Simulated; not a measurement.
# NbTe4: one candidate structure, part 2 of 4

Where does NbTe4 go from the start given, structure reported for this formula (P4cc, No. 103)?

DFT PBE, scalar-relativistic, plane waves, PAW. Earlier steps stand in the parts before.

## Step 3: Coarse relaxation

Contents of input.yaml:

```yaml
crystal:
  lattice:
    - [6.551, 0.0, 0.0]
    - [0.0, 6.551, 0.0]
    - [0.0, 0.0, 6.847]
  atoms:
    - { symbol: Nb, position: [0.0, 0.0, 0.235] }
    - { symbol: Nb, position: [0.0, 0.0, 0.735] }
    - { symbol: Te, position: [0.144, 0.3278, 0.0] }
    - { symbol: Te, position: [0.6722, 0.144, 0.0] }
    - { symbol: Te, position: [0.856, 0.6722, 0.0] }
    - { symbol: Te, position: [0.3278, 0.856, 0.0] }
    - { symbol: Te, position: [0.856, 0.3278, 0.5] }
    - { symbol: Te, position: [0.3278, 0.144, 0.5] }
    - { symbol: Te, position: [0.144, 0.6722, 0.5] }
    - { symbol: Te, position: [0.6722, 0.856, 0.5] }
basis:
  ecutwfc: 420
kpoints:
  mp_grid: { grid: [4, 4, 4] }
hamiltonian:
  xc: pbe
scf:
  occupations: { method: gaussian, width: 0.1 }
  lower_state_search: "off"
output:
  forces: true
  stress: true
  eigenvalues: true
relax:
  adjacent_minimum: "off"
  f_tol: 0.04
  max_steps: 70
  cell: { stress_tol: 0.4 }
```

The run is started by

```sh
$ dft run input.yaml --threads 1 --pin off --max-ram 2560MiB --backend cpu --events-out ev --progress --plain --runs-dir out
```

The log of the run:

```text
Warning: RAYON_NUM_THREADS=1 ignored (pool sized by the plan → 1); use --threads N
Engine: dft, aarch64-unknown-linux-gnu
Pseudopotentials: kind: paw
Pseudopotential: Nb, paw, valence charge 13, recommended cutoff 420 eV (normal), Nb.paw
Pseudopotential: Te, paw, valence charge 16, recommended cutoff 420 eV (normal), Te.paw
Functional definition: PBE
  parameter kappa = 0.804
  parameter beta = 0.06672455060314922
  exchange = pbe_x(kappa = kappa, mu = beta*pi^2/3)
  correlation = pbe_c(beta = beta)
Crystal: 10 atoms, lattice volume = 293.843 Å³
Basis set: ecut = 420 eV, 5747 PW (Γ), exchange–correlation on 90×90×96 points (8 copies of the dense FFT grid, shifted against one another)
Bands: 93, of which v1, the nominal top of the filled ones, is band 77 counted from 1 (76 counted from 0)
Symmetry: 8 space group operations
Space group: P4cc (ITA 103), of the structure as read, at distance tolerance 6.6e-5 Å
k-points: 18 of 64 (time reversal used)
Non-local potential: Nb, projectors of the file, l = 0: 3, l = 1: 2, l = 2: 2, l = 3: 1
Non-local potential: Te, projectors of the file, l = 0: 2, l = 1: 2, l = 2: 2, l = 3: 2
PAW form: soft (Blöchl's): semilocal exchange-correlation on the pseudo side does not see the compensation charge
PAW one-centre angular grid: Nb, 590 points (default); XC on 64 Gauss nodes
PAW one-centre angular grid: Te, 590 points (default); XC on 64 Gauss nodes
Initial density: superposition of atomic densities (neutral atoms: chi_scale 0, normalization atom), corrected by the library's trained network
Initial wavefunctions: pseudopotential atomic-orbital guess
Functional: x = pbe(κ = 0.804, μ = 0.2195149727645171), c = pbe(β = 0.06672455060314922)
SCF iter   1: F=—  HF=-64947.285404 eV  |F-HF|=—  |Δ(HF+E_count)|=         —  Δρ=4.00e-3  dr2=3.20e-2  ethr=1.77e-3  ⟨swp⟩=7.9  Hψ=6774  notcnv=0  defer=1
preconditioner: auto → LDOS  [metal: Δε(μ)=0.073 eV  Ē_g=7.681 eV  σ=0.100 eV  W_gap=0.39  n_scr=80 (ndim 8)  ℏωp=16.5 eV  f_vac=0.060  D(μ)=4.47/eV (n_scr^D=26)  β→1.0]
SCF iter   2: F=—  HF=-64947.298687 eV  |F-HF|=—  |Δ(HF+E_count)|=   1.33e-2  Δρ=1.70e-3  dr2=1.00e-2  ethr=2.08e-5  ⟨swp⟩=2.0  Hψ=3318  notcnv=0  defer=18
SCF iter   3: F=—  HF=-64947.295680 eV  |F-HF|=—  |Δ(HF+E_count)|=   3.01e-3  Δρ=5.53e-4  dr2=1.13e-3  ethr=6.52e-6  ⟨swp⟩=2.0  Hψ=2927  notcnv=0  defer=18
SCF iter   4: F=—  HF=-64947.295451 eV  |F-HF|=—  |Δ(HF+E_count)|=   2.28e-4  Δρ=1.28e-4  dr2=4.40e-5  ethr=7.31e-7  ⟨swp⟩=2.0  Hψ=2889  notcnv=0  defer=18
SCF iter   5: F=—  HF=-64947.295455 eV  |F-HF|=—  |Δ(HF+E_count)|=   3.40e-6  Δρ=2.97e-5  dr2=4.73e-6  ethr=2.86e-8  ⟨swp⟩=2.0  Hψ=2934  notcnv=0  defer=18
SCF iter   6: F=—  HF=-64947.295456 eV  |F-HF|=—  |Δ(HF+E_count)|=   8.28e-7  Δρ=9.22e-6  dr2=2.08e-7  ethr=3.07e-9  ⟨swp⟩=2.0  Hψ=1884  notcnv=0  defer=18
SCF iter   7: F=-64947.295456 eV  HF=-64947.295456 eV  |F-HF|=2.50e-9  |Δ(HF+E_count)|=   1.63e-7  Δρ=1.49e-6  dr2=6.81e-9  ethr=6.49e-11  ⟨swp⟩=11.6  Hψ=7735  notcnv=0
SCF 1 converged in 7 iterations: F = -64947.295456 eV  dr2 = 6.81e-9
relax step   1: F+E_penalty+E_count = -64947.29545578 eV  Δ(F+E_penalty+E_count) = +0.000e0 eV  max|allowed force component| = 1.143e0 eV/Å  Δτ_max = 0.0000 Å  P = +1.141 GPa  Ω = 293.843 Å³  (7 SCF iters, dr2 threshold 1.00e-7 eV, accepted)
Crystal: 10 atoms, lattice volume = 315.805 Å³
Basis set: ecut = 420 eV, 6167 PW (Γ), exchange–correlation on 90×90×96 points (8 copies of the dense FFT grid, shifted against one another)
Initial density: handed on by an earlier stage of this run
Initial wavefunctions: those handed on with the density
iter 1 solved again at ethr=2.01e-4 eV; its pass at ethr=3.10e-3 eV (dr2=3.09e-1 eV) is discarded
SCF iter   1: F=—  HF=-64947.394488 eV  |F-HF|=—  |Δ(HF+E_count)|=         —  Δρ=6.98e-3  dr2=3.19e-1  ethr=2.01e-4  ⟨swp⟩=1.3  Hψ=7558  notcnv=0
preconditioner: auto → LDOS  [metal: Δε(μ)=0.112 eV  Ē_g=7.536 eV  σ=0.100 eV  W_gap=0.49  n_scr=80 (ndim 8)  ℏωp=15.9 eV  f_vac=0.089  D(μ)=3.37/eV (n_scr^D=18)  β→1.0]
SCF iter   2: F=—  HF=-64947.423634 eV  |F-HF|=—  |Δ(HF+E_count)|=   2.91e-2  Δρ=6.03e-3  dr2=4.81e-1  ethr=2.01e-4  ⟨swp⟩=3.1  Hψ=3512  notcnv=0
SCF iter   3: F=—  HF=-64947.349154 eV  |F-HF|=—  |Δ(HF+E_count)|=   7.45e-2  Δρ=9.54e-4  dr2=4.35e-3  ethr=2.01e-4  ⟨swp⟩=3.4  Hψ=3352  notcnv=0  defer=30
SCF iter   4: F=—  HF=-64947.348914 eV  |F-HF|=—  |Δ(HF+E_count)|=   2.40e-4  Δρ=2.17e-4  dr2=1.18e-4  ethr=2.82e-6  ⟨swp⟩=2.8  Hψ=3117  notcnv=0  defer=30
SCF iter   5: F=—  HF=-64947.348862 eV  |F-HF|=—  |Δ(HF+E_count)|=   5.18e-5  Δρ=5.94e-5  dr2=1.10e-5  ethr=7.67e-8  ⟨swp⟩=2.0  Hψ=2964  notcnv=0  defer=30
SCF iter   6: F=-64947.348862 eV  HF=-64947.348862 eV  |F-HF|=2.56e-7  |Δ(HF+E_count)|=   1.95e-7  Δρ=1.49e-5  dr2=4.28e-7  ethr=6.49e-10  ⟨swp⟩=7.6  Hψ=8568  notcnv=0
SCF 2 converged in 6 iterations: F = -64947.348862 eV  dr2 = 4.28e-7
relax step   2: F+E_penalty+E_count = -64947.34886245 eV  Δ(F+E_penalty+E_count) = -5.341e-2 eV  max|allowed force component| = 7.864e-1 eV/Å  Δτ_max = 0.1376 Å  P = -0.734 GPa  Ω = 315.805 Å³  energy of the carried Pulay correction = -3.426e-3 eV  (6 SCF iters, dr2 threshold 1.00e-6 eV, accepted)
Crystal: 10 atoms, lattice volume = 304.399 Å³
Basis set: ecut = 420 eV, 5895 PW (Γ), exchange–correlation on 90×90×96 points (8 copies of the dense FFT grid, shifted against one another)
iter 1 solved again at ethr=6.03e-5 eV; its pass at ethr=3.10e-3 eV (dr2=9.29e-2 eV) is discarded
SCF iter   1: F=—  HF=-64947.469637 eV  |F-HF|=—  |Δ(HF+E_count)|=         —  Δρ=3.53e-3  dr2=9.32e-2  ethr=6.03e-5  ⟨swp⟩=1.2  Hψ=8918  notcnv=0
preconditioner: auto → LDOS  [metal: Δε(μ)=0.080 eV  Ē_g=7.564 eV  σ=0.100 eV  W_gap=0.43  n_scr=80 (ndim 8)  ℏωp=16.2 eV  f_vac=0.068  D(μ)=4.29/eV (n_scr^D=18)  β→1.0]
SCF iter   2: F=—  HF=-64947.470460 eV  |F-HF|=—  |Δ(HF+E_count)|=   8.23e-4  Δρ=2.88e-3  dr2=8.18e-2  ethr=6.03e-5  ⟨swp⟩=2.3  Hψ=3309  notcnv=0
SCF iter   3: F=—  HF=-64947.456187 eV  |F-HF|=—  |Δ(HF+E_count)|=   1.43e-2  Δρ=4.81e-4  dr2=1.23e-3  ethr=5.31e-5  ⟨swp⟩=3.0  Hψ=3142  notcnv=0  defer=1
SCF iter   4: F=—  HF=-64947.456027 eV  |F-HF|=—  |Δ(HF+E_count)|=   1.60e-4  Δρ=1.01e-4  dr2=2.84e-5  ethr=7.96e-7  ⟨swp⟩=2.0  Hψ=2993  notcnv=0  defer=1
SCF iter   5: F=—  HF=-64947.456118 eV  |F-HF|=—  |Δ(HF+E_count)|=   9.14e-5  Δρ=2.93e-5  dr2=2.75e-6  ethr=1.84e-8  ⟨swp⟩=2.0  Hψ=3023  notcnv=0  defer=1
SCF iter   6: F=-64947.456118 eV  HF=-64947.456118 eV  |F-HF|=2.86e-8  |Δ(HF+E_count)|=   1.65e-7  Δρ=7.83e-6  dr2=1.35e-7  ethr=6.49e-10  ⟨swp⟩=9.3  Hψ=7418  notcnv=0
SCF 3 converged in 6 iterations: F = -64947.456118 eV  dr2 = 1.35e-7
relax step   3: F+E_penalty+E_count = -64947.45611821 eV  Δ(F+E_penalty+E_count) = -1.073e-1 eV  max|allowed force component| = 7.335e-2 eV/Å  Δτ_max = 0.0555 Å  P = -0.339 GPa  Ω = 304.399 Å³  energy of the carried Pulay correction = -1.678e-3 eV  (6 SCF iters, dr2 threshold 1.00e-6 eV, accepted)
Crystal: 10 atoms, lattice volume = 303.885 Å³
iter 1 solved again at ethr=1.04e-6 eV; its pass at ethr=3.10e-3 eV (dr2=1.60e-3 eV) is discarded
SCF iter   1: F=—  HF=-64947.459902 eV  |F-HF|=—  |Δ(HF+E_count)|=         —  Δρ=4.98e-4  dr2=1.52e-3  ethr=1.04e-6  ⟨swp⟩=2.4  Hψ=7130  notcnv=0
preconditioner: auto → LDOS  [metal: Δε(μ)=0.078 eV  Ē_g=7.601 eV  σ=0.100 eV  W_gap=0.41  n_scr=80 (ndim 8)  ℏωp=16.2 eV  f_vac=0.071  D(μ)=4.05/eV (n_scr^D=18)  β→1.0]
SCF iter   2: F=—  HF=-64947.459799 eV  |F-HF|=—  |Δ(HF+E_count)|=   1.02e-4  Δρ=3.52e-4  dr2=6.99e-4  ethr=9.85e-7  ⟨swp⟩=3.0  Hψ=3169  notcnv=0
SCF iter   3: F=—  HF=-64947.459669 eV  |F-HF|=—  |Δ(HF+E_count)|=   1.30e-4  Δρ=5.41e-5  dr2=1.13e-5  ethr=4.54e-7  ⟨swp⟩=3.0  Hψ=3070  notcnv=0
SCF iter   4: F=—  HF=-64947.459715 eV  |F-HF|=—  |Δ(HF+E_count)|=   4.67e-5  Δρ=1.39e-5  dr2=8.57e-7  ethr=7.36e-9  ⟨swp⟩=2.0  Hψ=3025  notcnv=0
SCF iter   5: F=-64947.459715 eV  HF=-64947.459715 eV  |F-HF|=4.59e-9  |Δ(HF+E_count)|=   1.00e-7  Δρ=3.08e-6  dr2=2.27e-8  ethr=3.45e-10  ⟨swp⟩=7.4  Hψ=6560  notcnv=0
SCF 4 converged in 5 iterations: F = -64947.459715 eV  dr2 = 2.27e-8
relax step   4: F+E_penalty+E_count = -64947.45971534 eV  Δ(F+E_penalty+E_count) = -3.597e-3 eV  max|allowed force component| = 1.283e-2 eV/Å  Δτ_max = 0.0089 Å  P = +0.028 GPa  Ω = 303.885 Å³  energy of the carried Pulay correction = -1.598e-3 eV  (5 SCF iters, dr2 threshold 5.31e-7 eV, accepted)
Initial wavefunctions: pseudopotential atomic-orbital guess (no wavefunctions were taken with the density)
iter 1 solved again at ethr=1.76e-7 eV; its pass at ethr=3.10e-3 eV (dr2=2.70e-4 eV) is discarded
SCF iter   1: F=—  HF=-64947.456731 eV  |F-HF|=—  |Δ(HF+E_count)|=         —  Δρ=2.54e-4  dr2=5.12e-6  ethr=1.76e-7  ⟨swp⟩=4.0  Hψ=11142  notcnv=0
preconditioner: auto → LDOS  [metal: Δε(μ)=0.076 eV  Ē_g=7.603 eV  σ=0.100 eV  W_gap=0.40  n_scr=80 (ndim 8)  ℏωp=16.2 eV  f_vac=0.071  D(μ)=4.04/eV (n_scr^D=18)  β→1.0]
SCF iter   2: F=—  HF=-64947.461282 eV  |F-HF|=—  |Δ(HF+E_count)|=   4.55e-3  Δρ=1.25e-5  dr2=2.02e-6  ethr=3.33e-9  ⟨swp⟩=3.0  Hψ=3271  notcnv=0
SCF iter   3: F=—  HF=-64947.461281 eV  |F-HF|=—  |Δ(HF+E_count)|=   9.42e-7  Δρ=8.27e-6  dr2=5.29e-7  ethr=1.31e-9  ⟨swp⟩=3.0  Hψ=3152  notcnv=0
SCF iter   4: F=—  HF=-64947.461282 eV  |F-HF|=—  |Δ(HF+E_count)|=   9.08e-7  Δρ=1.49e-6  dr2=7.24e-9  ethr=3.44e-10  ⟨swp⟩=2.8  Hψ=2961  notcnv=0
SCF iter   5: F=-64947.461282 eV  HF=-64947.461282 eV  |F-HF|=1.53e-10  |Δ(HF+E_count)|=   1.00e-8  Δρ=7.85e-7  dr2=2.45e-9  ethr=4.16e-12  ⟨swp⟩=8.1  Hψ=6574  notcnv=0
SCF 5 converged in 5 iterations: F = -64947.461282 eV  dr2 = 2.45e-9
relax step   5: F+E_penalty+E_count = -64947.46128230 eV  Δ(F+E_penalty+E_count) = -1.567e-3 eV  max|allowed force component| = 1.282e-2 eV/Å  Δτ_max = 0.0000 Å  P = +0.026 GPa  Ω = 303.885 Å³  stress off target by 5.56e-2 GPa  SCF on the basis re-selected at this cell (its energy is not comparable with the rows above)  (5 SCF iters)
basis re-selected at this cell: Δ(F+E_penalty+E_count) = -1.567e-3 eV, ΔP = -0.002 GPa vs the last step (what re-selecting the basis moved, of the pressure what is left beyond the Pulay correction that the steps carried, after the strain that the cell walked since its last selection, with what the two solves' SCF thresholds leave and, on support functions, any second-order correction that the steps lacked; it is no measure of the basis error at this ecutwfc). This SCF's stress stands 5.56e-2 GPa from its target on what of the cell is left free (relax.cell.stress_tol is 4.00e-1 GPa) and its largest allowed force component is 1.28e-2 eV/Å (relax.f_tol is 4.00e-2 eV/Å): within both
SCF converged after 5 iterations
Free energy (F): -64947.461282 eV
Harris-Foulkes:  -64947.461282 eV  (|F-HF|=1.53e-10)
Internal energy: -64947.441100 eV  (E = F + TS)
E sigma→0 (E₀):  -64947.451191 eV
Entropy (-TS):   -0.020183 eV (-2.018 meV/atom)
Fermi energy:    10.221023 eV
--- Per-component energies (eV) ---
  E_band       = -2317.877680
  E_kinetic    = 2229.319850
  E_local      = -13284.025343  (includes V_loc(G=0)·N_el)
  E_nonlocal   = -2242.337134
  E_hartree    = 7745.469600
  E_xc         = -1344.492816
  E_vxc        = -1257.819201  (∫ρ·V_xc dr)
  E_paw        = -43445.282121  (= ΣΔE_a)
  E_vpaw       = -3253.950450  (= ΣTr[D̂ρ^β])
  E_aug_tail   = -0.001512  (compensation charges beyond the density's cutoff)
  E_ewald      = -14606.091625
  E_smearing   = -0.020183  (= −TS)
  E_closure    = -0.000000  (closes the sum)
  Σ components = -64947.461282   (vs F -64947.461282, Δ=0.00e0)
--- Forces (eV/Å), atoms counted from 1 ---
  atom   1  Nb     0.00000000     0.00000000     0.01282365
  atom   2  Nb    -0.00000000     0.00000000     0.01282365
  atom   3  Te     0.00703250    -0.00006477    -0.00320590
  atom   4  Te     0.00006477     0.00703250    -0.00320590
  atom   5  Te    -0.00703250     0.00006477    -0.00320590
  atom   6  Te    -0.00006477    -0.00703250    -0.00320590
  atom   7  Te    -0.00703250    -0.00006477    -0.00320590
  atom   8  Te    -0.00006477     0.00703250    -0.00320590
  atom   9  Te     0.00703250     0.00006477    -0.00320590
  atom  10  Te     0.00006477    -0.00703250    -0.00320590
  max |Σ_I F_I| component: 1.08e-7 eV/Å
--- Stress (GPa, compression-positive) ---
        0.011180       0.000000       0.000000
        0.000000       0.011180       0.000000
        0.000000       0.000000       0.055609
  P = ⅓ Tr σ = 0.0260 GPa (0.260 kbar)
--- Band table (eV; the first three rows and the last of 18) ---
  k-point 0: bands = ["-45.4045", "-45.3942", "-27.1296", "-27.1285", "-27.1161", "-27.1157", "-27.0748", "-27.0748", "-27.0737", "-27.0737", "-27.0603", "-27.0603", "-27.0591", "-27.0591", "-27.0574", "-27.0573", "-27.0542", "-27.0524", "-27.0521", "-27.0517", "-27.0503", "-27.0473", "-27.0356", "-27.0356", "-27.0319", "-27.0319", "-26.9399", "-26.9399", "-26.9381", "-26.9374", "-26.9364", "-26.9355", "-26.9355", "-26.9339", "-26.9329", "-26.9324", "-26.9301", "-26.9301", "-26.9280", "-26.9269", "-26.9269", "-26.9266", "-21.6125", "-21.4633", "-21.4633", "-21.4432", "-21.4355", "-21.4355", "-3.2802", "-2.1474", "-1.1149", "-0.8135", "-0.8135", "-0.6885", "-0.4169", "-0.4169", "4.3000", "4.3613", "4.8365", "5.6409", "5.9322", "5.9322", "6.0451", "6.7106", "6.8995", "6.8995", "7.1255", "7.1255", "7.5110", "7.8324", "8.6379", "8.6462", "8.6462", "8.8354", "8.9536", "9.5015", "10.0433", "10.8822", "10.8822", "11.4188", "11.6370", "11.8159", "11.8159", "12.0467", "12.0467", "12.1863", "12.3958", "13.1625", "13.1898", "13.5471", "13.5471", "14.9567", "15.8798"]
  k-point 1: bands = ["-45.4030", "-45.3957", "-27.1295", "-27.1286", "-27.1161", "-27.1158", "-27.0746", "-27.0746", "-27.0738", "-27.0738", "-27.0601", "-27.0601", "-27.0593", "-27.0593", "-27.0574", "-27.0573", "-27.0540", "-27.0528", "-27.0521", "-27.0518", "-27.0498", "-27.0476", "-27.0351", "-27.0351", "-27.0325", "-27.0325", "-26.9393", "-26.9393", "-26.9381", "-26.9378", "-26.9363", "-26.9363", "-26.9356", "-26.9337", "-26.9332", "-26.9327", "-26.9295", "-26.9295", "-26.9277", "-26.9273", "-26.9273", "-26.9267", "-21.5881", "-21.4683", "-21.4592", "-21.4592", "-21.4396", "-21.4396", "-3.1454", "-2.3557", "-1.0526", "-0.7593", "-0.7593", "-0.7502", "-0.4793", "-0.4793", "4.5080", "4.7493", "4.8906", "5.2717", "5.7306", "6.0315", "6.0315", "6.6164", "6.6164", "7.1961", "7.4596", "7.4596", "7.8875", "7.9696", "8.0308", "8.3995", "8.3995", "8.6534", "8.7290", "9.7711", "9.8031", "10.9295", "10.9295", "11.2599", "11.3680", "11.7867", "11.8417", "11.8417", "12.4309", "12.4309", "12.4917", "12.9744", "13.4769", "13.4769", "13.6605", "15.6648", "15.6648"]
  k-point 2: bands = ["-45.3993", "-45.3993", "-27.1291", "-27.1291", "-27.1159", "-27.1159", "-27.0742", "-27.0742", "-27.0742", "-27.0742", "-27.0597", "-27.0597", "-27.0597", "-27.0597", "-27.0573", "-27.0573", "-27.0535", "-27.0535", "-27.0520", "-27.0520", "-27.0486", "-27.0486", "-27.0338", "-27.0338", "-27.0338", "-27.0338", "-26.9381", "-26.9381", "-26.9379", "-26.9379", "-26.9379", "-26.9379", "-26.9343", "-26.9343", "-26.9333", "-26.9333", "-26.9283", "-26.9283", "-26.9283", "-26.9283", "-26.9271", "-26.9271", "-21.5286", "-21.5286", "-21.4494", "-21.4494", "-21.4494", "-21.4494", "-2.7852", "-2.7852", "-0.9012", "-0.9012", "-0.6234", "-0.6234", "-0.6234", "-0.6234", "4.8389", "4.8389", "5.0567", "5.0567", "6.2733", "6.2733", "6.2892", "6.2892", "6.2892", "6.2892", "7.9177", "7.9177", "7.9177", "7.9177", "7.9843", "7.9843", "8.2776", "8.2776", "9.2505", "9.2505", "10.4283", "10.4283", "11.3013", "11.3013", "11.3962", "11.3962", "11.3962", "11.3962", "12.6852", "12.6852", "13.0742", "13.0742", "13.0742", "13.0742", "15.1258", "15.1258", "15.8971"]
  k-point 17: bands = ["-45.3993", "-45.3993", "-27.1220", "-27.1220", "-27.1220", "-27.1220", "-27.0824", "-27.0824", "-27.0794", "-27.0794", "-27.0563", "-27.0563", "-27.0561", "-27.0561", "-27.0561", "-27.0561", "-27.0508", "-27.0508", "-27.0508", "-27.0508", "-27.0489", "-27.0489", "-27.0336", "-27.0336", "-27.0329", "-27.0329", "-26.9382", "-26.9382", "-26.9366", "-26.9366", "-26.9366", "-26.9366", "-26.9358", "-26.9358", "-26.9308", "-26.9308", "-26.9305", "-26.9305", "-26.9305", "-26.9305", "-26.9266", "-26.9266", "-21.5285", "-21.5285", "-21.4495", "-21.4495", "-21.4495", "-21.4495", "-1.8856", "-1.8856", "-1.8856", "-1.8856", "-1.4698", "-1.4698", "-0.0628", "-0.0628", "5.9597", "5.9597", "5.9597", "5.9597", "5.9610", "5.9610", "6.4963", "6.4963", "7.0407", "7.0407", "7.0407", "7.0407", "7.2333", "7.2333", "8.1746", "8.1746", "8.5010", "8.5010", "8.5010", "8.5010", "9.9551", "9.9551", "10.8338", "10.8338", "11.1044", "11.1044", "11.9301", "11.9301", "12.2134", "12.2134", "12.2134", "12.2134", "13.0475", "13.0475", "14.4258", "14.4258", "16.2369"]
--- Relaxed structure (4 steps of the walk, 4 accepted, 1 SCFs on fresh bases) ---
  F+E_penalty+E_count = -64947.46128230 eV   max|allowed force component| = 1.282e-2 eV/Å   (the final SCF, on the basis selected at the relaxed cell)
  cell:  # Å, volume = 303.8848 Å³
    - [6.618970495205891, 2.799206447519716e-33, 2.2260157085380356e-17]
    - [-9.963277186087125e-34, 6.618970495205891, 1.897767083064214e-33]
    - [2.326595871830245e-17, 1.983515679703965e-33, 6.9363027848403105]
  atoms:
    - { symbol: Nb, position: [2.2814266130998495e-18, -1.0592114034356991e-19, 0.24687050984153536] }
    - { symbol: Nb, position: [2.2814266130998483e-18, -1.0592114034356952e-19, 0.7468705098415352] }
    - { symbol: Te, position: [0.14055580309716226, 0.32254461177810045, -0.0029676274603838418] }
    - { symbol: Te, position: [0.6774553882218995, 0.14055580309716226, -0.0029676274603838418] }
    - { symbol: Te, position: [0.8594441969028377, 0.6774553882218995, -0.0029676274603838413] }
    - { symbol: Te, position: [0.32254461177810045, 0.8594441969028377, -0.0029676274603838426] }
    - { symbol: Te, position: [0.8594441969028377, 0.32254461177810045, 0.4970323725396161] }
    - { symbol: Te, position: [0.32254461177810045, 0.14055580309716226, 0.4970323725396161] }
    - { symbol: Te, position: [0.14055580309716226, 0.6774553882218995, 0.4970323725396161] }
    - { symbol: Te, position: [0.6774553882218995, 0.8594441969028377, 0.4970323725396161] }
```

Wall time 4.9 min (1 thread of Arm Neoverse V1, shared host); peak memory 0.69 GiB.

Step by step:

| step | E - E(step 1) (eV/cell) | largest force component (eV/Å) | pressure (GPa) | volume (Å³) |
| --- | --- | --- | --- | --- |
| 1 | 0.0000 | 1.1427 | 1.14 | 293.84 |
| 2 | -0.0534 | 0.7864 | -0.73 | 315.80 |
| 3 | -0.1607 | 0.0733 | -0.34 | 304.40 |
| 4 | -0.1643 | 0.0128 | 0.03 | 303.88 |
| 5 | -0.1658 | 0.0128 | 0.03 | 303.88 |

Step 1 is the start. Step 5 repeats the geometry before it on a plane-wave basis chosen anew for that cell, so its energy need not be comparable with the rows above.

|  | before | after | change |
| --- | --- | --- | --- |
| a (Å) | 6.551 | 6.619 | +1.0 % |
| b (Å) | 6.551 | 6.619 | +1.0 % |
| c (Å) | 6.847 | 6.936 | +1.3 % |
| volume (Å³/atom) | 29.38 | 30.39 | +3.4 % |
| shortest distance (Å) | 2.844 | 2.903 | +2.1 % |
| space group (0.01 Å) | P4cc | P4/mcc | changed |

The run keeps the 8 symmetry operations of the start, so it could not have lowered the symmetry.

(Continued in part 3 of 4.)
